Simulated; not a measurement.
# BGeO (quartet): PBE, r2SCAN, PBE0, B3LYP, wB97M-V, B2PLYP over vertical spin and charge gaps, cc-pVTZ

How well do these functionals follow the top wave-function level for BGeO (quartet) over vertical spin and charge gaps?

Computed with an electronic-structure code, Gaussian basis. Level: cc-pVTZ, all electrons in the functionals, frozen cores in the correlation of double hybrids and RPA.

Plan: PBE, r2SCAN, PBE0, B3LYP, wB97M-V, B2PLYP, at charge 0, quartet; charge 0, doublet; charge 0, sextet; charge 1, triplet; charge 1, quintet.

10 further runs of the same task are left out: 5 for a known fault of the program, 5 set aside as unsound or not needed.

**1. The system**

The geometry is a PBE0/def2-TZVP stationary point (not a proven minimum). No spin-orbit coupling is included. The filled d shell of Ge may be among the frozen orbitals whatever the setting's name suggests; the logs give the count.

3 atoms, charge 0, spin multiplicity 4.

Atoms are counted from 1 here; the program's logs count them from 0.

Bond lengths: B1–Ge2 1.875 Å, Ge2–O3 1.621 Å. Angles: B1–Ge2–O3 180.0°.

Geometry (Å):

```xyz
3
BGeO
B     0.0000    0.0000    1.7904
Ge    0.0000    0.0000   -0.0845
O     0.0000    0.0000   -1.7059
```

No dispersion term is added; wB97M-V holds VV10 nonlocal correlation. B3LYP takes the VWN-RPA correlation.

The geometry shown and the zero of energy belong to the point charge 0, quartet. The yardstick, UCCSD(T), and other wave-function levels (R restricted, U unrestricted, valence and pair active spaces) come from earlier runs.

**2. PBE, charge 0, quartet**

File in.yaml:

```yaml
crystal:
  periodic: [false, false, false]
  atoms:
    - {symbol: B, position_ang: [0.000000, 0.000000, 1.790400]}
    - {symbol: Ge, position_ang: [0.000000, 0.000000, -0.084500]}
    - {symbol: O, position_ang: [0.000000, 0.000000, -1.705900]}
basis:
  gaussian: {orbitals: cc-pVTZ}
magnetization: {spin_polarized: true, initial_magnetization: 3}
hamiltonian: {xc: {name: PBE}}
output: {orbitals: {seedname: orbitals}}
```

The run is started by

```
dft run in.yaml --threads 2 --pin off --events-out ev --progress --plain --max-ram 24576MiB --backend cuda --devices 0, --max-vram 18GiB
```

The program printed (excerpt; [...] marks lines left out):

```text
Functional definition: PBE
  name "PBE"
  cite "Perdew, Burke & Ernzerhof, Phys. Rev. Lett. 77, 3865 (1996) doi:10.1103/PhysRevLett.77.3865"
  parent pbe
[...]
736 factors; their error is unknown
[...]
mean field -59226.66904024 eV, -2176.5399419506 hartree, gradient 9.2e-6 eV, S^2 3.753123; 0 other end points of the search recorded, 0 dependent functions left out
reference -59226.66907293 eV, -2176.5399431519 hartree; 24, 21 occupied and 79, 82 virtual orbitals, 736 factors
Total energy: -59226.66907293 eV, -2176.5399431519 hartree
```

Run time: 9.5 s. Hardware: 1 × H100 (card shared with other runs) with 2 threads of AMD EPYC 7R13, shared host; peak host memory 0.77 GiB.

From the report: ⟨S²⟩ of the determinant 3.753 (pure quartet: 3.75).

**3. PBE, charge 0, doublet**

in.yaml, as its differences from that of step 2:

```diff
@@ -8,3 +8,3 @@
   gaussian: {orbitals: cc-pVTZ}
-magnetization: {spin_polarized: true, initial_magnetization: 3}
+magnetization: {spin_polarized: true, initial_magnetization: 1}
 hamiltonian: {xc: {name: PBE}}
```

Launched as before.

The program printed (excerpt; [...] marks lines left out):

```text
Functional definition: PBE
  name "PBE"
  cite "Perdew, Burke & Ernzerhof, Phys. Rev. Lett. 77, 3865 (1996) doi:10.1103/PhysRevLett.77.3865"
  parent pbe
[...]
736 factors; their error is unknown
[...]
mean field -59226.47551602 eV, -2176.5328300666 hartree, gradient 2.0e-5 eV, S^2 1.367424; 16 other end points of the search recorded, 0 dependent functions left out
reference -59226.47554718 eV, -2176.5328312118 hartree; 23, 22 occupied and 80, 81 virtual orbitals, 736 factors
Total energy: -59226.47554718 eV, -2176.5328312118 hartree
```

Wall time 9 s (1 × H100 (card shared with other runs) with 2 threads of AMD EPYC 7R13, shared host); peak host memory 0.77 GiB.

From the report: ⟨S²⟩ of the determinant 1.367 (pure doublet: 0.75). The determinant is far from a pure spin state, so its energy mixes those of several spin states (harmless only where they are near-degenerate, as at dissociation).

From charge 0, quartet: +4.5 kcal/mol.

**4. PBE, charge 0, sextet**

in.yaml, as its differences from that of step 3:

```diff
@@ -8,3 +8,3 @@
   gaussian: {orbitals: cc-pVTZ}
-magnetization: {spin_polarized: true, initial_magnetization: 1}
+magnetization: {spin_polarized: true, initial_magnetization: 5}
 hamiltonian: {xc: {name: PBE}}
```

Same command.

The program printed (excerpt; [...] marks lines left out):

```text
Functional definition: PBE
  name "PBE"
  cite "Perdew, Burke & Ernzerhof, Phys. Rev. Lett. 77, 3865 (1996) doi:10.1103/PhysRevLett.77.3865"
  parent pbe
[...]
736 factors; their error is unknown
[...]
mean field -59221.13768655 eV, -2176.3366684519 hartree, gradient 1.2e-5 eV, S^2 8.752906; 12 other end points of the search recorded, 0 dependent functions left out
reference -59221.13771929 eV, -2176.3366696550 hartree; 25, 20 occupied and 78, 83 virtual orbitals, 736 factors
Total energy: -59221.13771929 eV, -2176.3366696550 hartree
```

Run time: 3.5 s. Hardware: 1 × H100 (card shared with other runs) with 2 threads of AMD EPYC 7R13, shared host; peak host memory 0.78 GiB.

From the report: ⟨S²⟩ of the determinant 8.753 (pure sextet: 8.75).

From charge 0, quartet: +127.6 kcal/mol.

**5. PBE, charge 1, triplet**

in.yaml, as its differences from that of step 4:

```diff
@@ -8,3 +8,4 @@
   gaussian: {orbitals: cc-pVTZ}
-magnetization: {spin_polarized: true, initial_magnetization: 5}
+total_charge: 1
+magnetization: {spin_polarized: true, initial_magnetization: 2}
 hamiltonian: {xc: {name: PBE}}
```

The command is unchanged.

The program printed (excerpt; [...] marks lines left out):

```text
Functional definition: PBE
  name "PBE"
  cite "Perdew, Burke & Ernzerhof, Phys. Rev. Lett. 77, 3865 (1996) doi:10.1103/PhysRevLett.77.3865"
  parent pbe
[...]
736 factors; their error is unknown
[...]
mean field -59217.37111847 eV, -2176.1982496278 hartree, gradient 1.3e-5 eV, S^2 2.011146; 4 other end points of the search recorded, 0 dependent functions left out
reference -59217.37115406 eV, -2176.1982509358 hartree; 23, 21 occupied and 80, 82 virtual orbitals, 736 factors
Total energy: -59217.37115406 eV, -2176.1982509358 hartree
```

Wall time 3.8 s (1 × H100 (card shared with other runs) with 2 threads of AMD EPYC 7R13, shared host); peak host memory 0.77 GiB.

From the report: ⟨S²⟩ of the determinant 2.011 (pure triplet: 2.00).

From charge 0, quartet: +214.4 kcal/mol.

**6. PBE, charge 1, quintet**

in.yaml, as its differences from that of step 5:

```diff
@@ -9,3 +9,3 @@
 total_charge: 1
-magnetization: {spin_polarized: true, initial_magnetization: 2}
+magnetization: {spin_polarized: true, initial_magnetization: 4}
 hamiltonian: {xc: {name: PBE}}
```

The command is unchanged.

The program printed (excerpt; [...] marks lines left out):

```text
Functional definition: PBE
  name "PBE"
  cite "Perdew, Burke & Ernzerhof, Phys. Rev. Lett. 77, 3865 (1996) doi:10.1103/PhysRevLett.77.3865"
  parent pbe
[...]
736 factors; their error is unknown
[...]
mean field -59215.15222901 eV, -2176.1167069443 hartree, gradient 3.9e-5 eV, S^2 6.003505; 4 other end points of the search recorded, 0 dependent functions left out
reference -59215.15226619 eV, -2176.1167083108 hartree; 24, 20 occupied and 79, 83 virtual orbitals, 736 factors
Total energy: -59215.15226619 eV, -2176.1167083108 hartree
```

Wall time 5.5 s (1 × H100 (card shared with other runs) with 2 threads of AMD EPYC 7R13, shared host); peak host memory 0.77 GiB.

From the report: ⟨S²⟩ of the determinant 6.004 (pure quintet: 6.00).

From charge 0, quartet: +265.6 kcal/mol.

**7. r2SCAN, charge 0, quartet**

in.yaml, as its differences from that of step 6:

```diff
@@ -8,5 +8,3 @@
   gaussian: {orbitals: cc-pVTZ}
-total_charge: 1
-magnetization: {spin_polarized: true, initial_magnetization: 4}
-hamiltonian: {xc: {name: PBE}}
-output: {orbitals: {seedname: orbitals}}
+magnetization: {spin_polarized: true, initial_magnetization: 3}
+hamiltonian: {xc: {name: r2SCAN}}
```

Launched as before.

The program printed (excerpt; [...] marks lines left out):

```text
Functional definition: r2SCAN
  name "r2SCAN"
  cite "Furness, Kaplan, Ning, Perdew & Sun, J. Phys. Chem. Lett. 11, 8208 (2020) doi:10.1021/acs.jpclett.0c02405"
  cite "Furness, Kaplan, Ning, Perdew & Sun, J. Phys. Chem. Lett. 11, 9248 (2020) doi:10.1021/acs.jpclett.0c03077"
  parent r2scan
[...]
736 factors; their error is unknown
[...]
mean field -59236.78593203 eV, -2176.9117308665 hartree, gradient 2.4e-5 eV, S^2 3.757604; 0 other end points of the search recorded, 0 dependent functions left out
reference -59236.78594447 eV, -2176.9117313236 hartree; 24, 21 occupied and 79, 82 virtual orbitals, 736 factors
Total energy: -59236.78594447 eV, -2176.9117313236 hartree
```

Wall time 19 s (1 × H100 (card shared with other runs) with 2 threads of AMD EPYC 7R13, shared host); peak host memory 0.78 GiB.

From the report: ⟨S²⟩ of the determinant 3.758 (pure quartet: 3.75).

**8. r2SCAN, charge 0, doublet**

in.yaml, as its differences from that of step 7:

```diff
@@ -8,3 +8,3 @@
   gaussian: {orbitals: cc-pVTZ}
-magnetization: {spin_polarized: true, initial_magnetization: 3}
+magnetization: {spin_polarized: true, initial_magnetization: 1}
 hamiltonian: {xc: {name: r2SCAN}}
```

The command is unchanged.

The program printed (excerpt; [...] marks lines left out):

```text
Functional definition: r2SCAN
  name "r2SCAN"
  cite "Furness, Kaplan, Ning, Perdew & Sun, J. Phys. Chem. Lett. 11, 8208 (2020) doi:10.1021/acs.jpclett.0c02405"
  cite "Furness, Kaplan, Ning, Perdew & Sun, J. Phys. Chem. Lett. 11, 9248 (2020) doi:10.1021/acs.jpclett.0c03077"
  parent r2scan
[...]
736 factors; their error is unknown
[...]
mean field -59236.46860201 eV, -2176.9000692032 hartree, gradient 3.4e-5 eV, S^2 1.515392; 15 other end points of the search recorded, 0 dependent functions left out
reference -59236.46861422 eV, -2176.9000696519 hartree; 23, 22 occupied and 80, 81 virtual orbitals, 736 factors
Total energy: -59236.46861422 eV, -2176.9000696519 hartree
```

It took 11 s on 1 × H100 (card shared with other runs) with 2 threads of AMD EPYC 7R13, shared host; peak host memory 0.8 GiB.

From the report: ⟨S²⟩ of the determinant 1.515 (pure doublet: 0.75). The determinant is far from a pure spin state, so its energy mixes those of several spin states (harmless only where they are near-degenerate, as at dissociation).

From charge 0, quartet: +7.3 kcal/mol.

**9. r2SCAN, charge 0, sextet**

in.yaml, as its differences from that of step 8:

```diff
@@ -8,3 +8,4 @@
   gaussian: {orbitals: cc-pVTZ}
-magnetization: {spin_polarized: true, initial_magnetization: 1}
+magnetization: {spin_polarized: true, initial_magnetization: 5}
 hamiltonian: {xc: {name: r2SCAN}}
+output: {forces: true}
```

Same command.

The program printed:

```text
Functional definition: r2SCAN
  name "r2SCAN"
  cite "Furness, Kaplan, Ning, Perdew & Sun, J. Phys. Chem. Lett. 11, 8208 (2020) doi:10.1021/acs.jpclett.0c02405"
  cite "Furness, Kaplan, Ning, Perdew & Sun, J. Phys. Chem. Lett. 11, 9248 (2020) doi:10.1021/acs.jpclett.0c03077"
  parent r2scan
  parameter k0 = 0.174
  parameter k1 = 0.065
  parameter a1 = 4.9479
  exchange = r2scan_x(k0 = k0, k1 = k1, a1 = a1)
  correlation = r2scan_c
736 factors; their error is unknown
mean field evaluation 1: about -59229.1866 eV, gradient 2.4e1 eV
mean field evaluation 2: about -59226.6623 eV, gradient 3.4e1 eV
mean field evaluation 4: about -59231.5245 eV, gradient 1.3e0 eV
mean field evaluation 8: about -59231.5245 eV, gradient 1.1e-1 eV
mean field evaluation 16: about -59231.5246 eV, gradient 5.6e-5 eV
mean field evaluation 32: about -59230.8699 eV, gradient 4.2e-6 eV
mean field evaluation 64: about -59230.9110 eV, gradient 8.4e-1 eV
mean field -59231.52456457 eV, -2176.7183791788 hartree, gradient 1.5e-5 eV, S^2 8.757010; 11 other end points of the search recorded, 0 dependent functions left out
the calculation of the forces begins
reference -59231.52457667 eV, -2176.7183796234 hartree; 25, 20 occupied and 78, 83 virtual orbitals, 736 factors
Total energy: -59231.52457667 eV, -2176.7183796234 hartree
Atom 0 at     0.000000     0.000000     1.790400 Å, force    -0.000000    -0.000000     1.855089 eV/Å
Atom 1 at     0.000000     0.000000    -0.084500 Å, force     0.000000     0.000000     7.709888 eV/Å
Atom 2 at     0.000000     0.000000    -1.705900 Å, force    -0.000000    -0.000000    -9.564977 eV/Å
Dipole moment:     0.000000    -0.000000     0.019880 e Å
```

Wall time 11 s (1 × H100 (card shared with other runs) with 2 threads of AMD EPYC 7R13, shared host); peak host memory 0.8 GiB.

From the report: ⟨S²⟩ of the determinant 8.757 (pure sextet: 8.75).

From charge 0, quartet: +121.3 kcal/mol.

**10. r2SCAN, charge 1, triplet**

in.yaml, as its differences from that of step 9:

```diff
@@ -8,4 +8,4 @@
   gaussian: {orbitals: cc-pVTZ}
-magnetization: {spin_polarized: true, initial_magnetization: 5}
+total_charge: 1
+magnetization: {spin_polarized: true, initial_magnetization: 2}
 hamiltonian: {xc: {name: r2SCAN}}
-output: {forces: true}
```

Launched as before.

The program printed (excerpt; [...] marks lines left out):

```text
Functional definition: r2SCAN
  name "r2SCAN"
  cite "Furness, Kaplan, Ning, Perdew & Sun, J. Phys. Chem. Lett. 11, 8208 (2020) doi:10.1021/acs.jpclett.0c02405"
  cite "Furness, Kaplan, Ning, Perdew & Sun, J. Phys. Chem. Lett. 11, 9248 (2020) doi:10.1021/acs.jpclett.0c03077"
  parent r2scan
[...]
736 factors; their error is unknown
[...]
mean field -59227.31714514 eV, -2176.5637593666 hartree, gradient 2.6e-5 eV, S^2 2.013100; 3 other end points of the search recorded, 0 dependent functions left out
reference -59227.31715877 eV, -2176.5637598674 hartree; 23, 21 occupied and 80, 82 virtual orbitals, 736 factors
Total energy: -59227.31715877 eV, -2176.5637598674 hartree
```

It took 8 s on 1 × H100 (card shared with other runs) with 2 threads of AMD EPYC 7R13, shared host; peak host memory 0.78 GiB.

From the report: ⟨S²⟩ of the determinant 2.013 (pure triplet: 2.00).

From charge 0, quartet: +218.4 kcal/mol.

**11. r2SCAN, charge 1, quintet**

in.yaml, as its differences from that of step 10:

```diff
@@ -9,3 +9,3 @@
 total_charge: 1
-magnetization: {spin_polarized: true, initial_magnetization: 2}
+magnetization: {spin_polarized: true, initial_magnetization: 4}
 hamiltonian: {xc: {name: r2SCAN}}
```

The command is unchanged.

The program printed (excerpt; [...] marks lines left out):

```text
Functional definition: r2SCAN
  name "r2SCAN"
  cite "Furness, Kaplan, Ning, Perdew & Sun, J. Phys. Chem. Lett. 11, 8208 (2020) doi:10.1021/acs.jpclett.0c02405"
  cite "Furness, Kaplan, Ning, Perdew & Sun, J. Phys. Chem. Lett. 11, 9248 (2020) doi:10.1021/acs.jpclett.0c03077"
  parent r2scan
[...]
736 factors; their error is unknown
[...]
mean field -59225.51539153 eV, -2176.4975461424 hartree, gradient 4.9e-5 eV, S^2 6.008601; 4 other end points of the search recorded, 0 dependent functions left out
reference -59225.51540548 eV, -2176.4975466553 hartree; 24, 20 occupied and 79, 83 virtual orbitals, 736 factors
Total energy: -59225.51540548 eV, -2176.4975466553 hartree
```

Wall time 8.5 s (1 × H100 (card shared with other runs) with 2 threads of AMD EPYC 7R13, shared host); peak host memory 0.79 GiB.

From the report: ⟨S²⟩ of the determinant 6.009 (pure quintet: 6.00).

From charge 0, quartet: +259.9 kcal/mol.

**12. PBE0, charge 0, quartet**

in.yaml, as its differences from that of step 11:

```diff
@@ -8,4 +8,4 @@
   gaussian: {orbitals: cc-pVTZ}
-total_charge: 1
-magnetization: {spin_polarized: true, initial_magnetization: 4}
-hamiltonian: {xc: {name: r2SCAN}}
+magnetization: {spin_polarized: true, initial_magnetization: 3}
+hamiltonian: {xc: {name: PBE0}}
+output: {orbitals: {seedname: orbitals}}
```

The command is unchanged.

The program printed (excerpt; [...] marks lines left out):

```text
Functional definition: PBE0
  name "PBE0"
  cite "Adamo & Barone, J. Chem. Phys. 110, 6158 (1999) doi:10.1063/1.478522"
  cite "Perdew, Burke & Ernzerhof, Phys. Rev. Lett. 77, 3865 (1996) doi:10.1103/PhysRevLett.77.3865"
  parent pbe
[...]
793 factors; their error is unknown
[...]
mean field -59227.82122247 eV, -2176.5822838667 hartree, gradient 8.0e-5 eV, S^2 3.757295; 0 other end points of the search recorded, 0 dependent functions left out
reference -59227.82124737 eV, -2176.5822847817 hartree; 24, 21 occupied and 79, 82 virtual orbitals, 793 factors
Total energy: -59227.82124737 eV, -2176.5822847817 hartree
```

Run time: 18 s. Hardware: 1 × H100 (card shared with other runs) with 2 threads of AMD EPYC 7R13, shared host; peak host memory 0.78 GiB.

From the report: ⟨S²⟩ of the determinant 3.757 (pure quartet: 3.75).

Orbitals, density, ELF and potential are computed afterwards from the orbital file.

Frontier orbitals at PBE0/cc-pVTZ (alpha spin), with the share of their density that lies nearest to each atom:

```tsv
orbital	energy (eV)	lies on
HOMO-1	-7.09	B1 66 %; Ge2 20 %; O3 13 %
HOMO	-7.09	B1 66 %; Ge2 20 %; O3 13 %
LUMO	-1.34	Ge2 43 %; B1 33 %; O3 24 %
```

ELF in a plane through or near 3 of the atoms.

Ten even steps from '0' (0.00) to '9' (0.96):
```
0000000000000000000000000000
0000000000000000000100000000
0000000000001112222221100000
0000000111112233334443210000
0000001222222344444554320000
0000012444433345666676542000
0000125776542234777787753000
0000247888741212787678864100
0000258977734652672127875100
0001368713736573660956875100
0001368713736573660956875100
0000258977734762672017875100
0000247888741222786568764100
0000125676542234777777753000
0000012444433345666676542000
0000001222222344444554320000
0000000111112233334443210000
0000000000001112222221100000
0000000000000000000000000000
0000000000000000000000000000
```
The map spans 8.8 Å across and 5.2 Å up, centred on the molecule. Atoms in the plane (x, y in Å): B1 (1.8, 0.0), Ge2 (-0.1, 0.0), O3 (-1.7, 0.0).

On the surface of density 0.002 e/bohr³ the electrostatic potential runs from -1.48 V near O3 to 1.83 V near Ge2.

The spin density lies nearest to B1 73 %; Ge2 17 %; O3 10 %.

**13. PBE0, charge 0, doublet**

in.yaml, as its differences from that of step 12:

```diff
@@ -8,3 +8,3 @@
   gaussian: {orbitals: cc-pVTZ}
-magnetization: {spin_polarized: true, initial_magnetization: 3}
+magnetization: {spin_polarized: true, initial_magnetization: 1}
 hamiltonian: {xc: {name: PBE0}}
```

Same command.

The program printed (excerpt; [...] marks lines left out):

```text
Functional definition: PBE0
  name "PBE0"
  cite "Adamo & Barone, J. Chem. Phys. 110, 6158 (1999) doi:10.1063/1.478522"
  cite "Perdew, Burke & Ernzerhof, Phys. Rev. Lett. 77, 3865 (1996) doi:10.1103/PhysRevLett.77.3865"
  parent pbe
[...]
793 factors; their error is unknown
[...]
mean field -59227.52643447 eV, -2176.5714506073 hartree, gradient 5.1e-5 eV, S^2 1.428440; 7 other end points of the search recorded, 0 dependent functions left out
reference -59227.52645832 eV, -2176.5714514839 hartree; 23, 22 occupied and 80, 81 virtual orbitals, 793 factors
Total energy: -59227.52645832 eV, -2176.5714514839 hartree
```

Run time: 5.5 s. Hardware: 1 × H100 (card shared with other runs) with 2 threads of AMD EPYC 7R13, shared host; peak host memory 0.79 GiB.

From the report: ⟨S²⟩ of the determinant 1.428 (pure doublet: 0.75). The determinant is far from a pure spin state, so its energy mixes those of several spin states (harmless only where they are near-degenerate, as at dissociation).

From charge 0, quartet: +6.8 kcal/mol.

(Continued in part 2 of 3.)
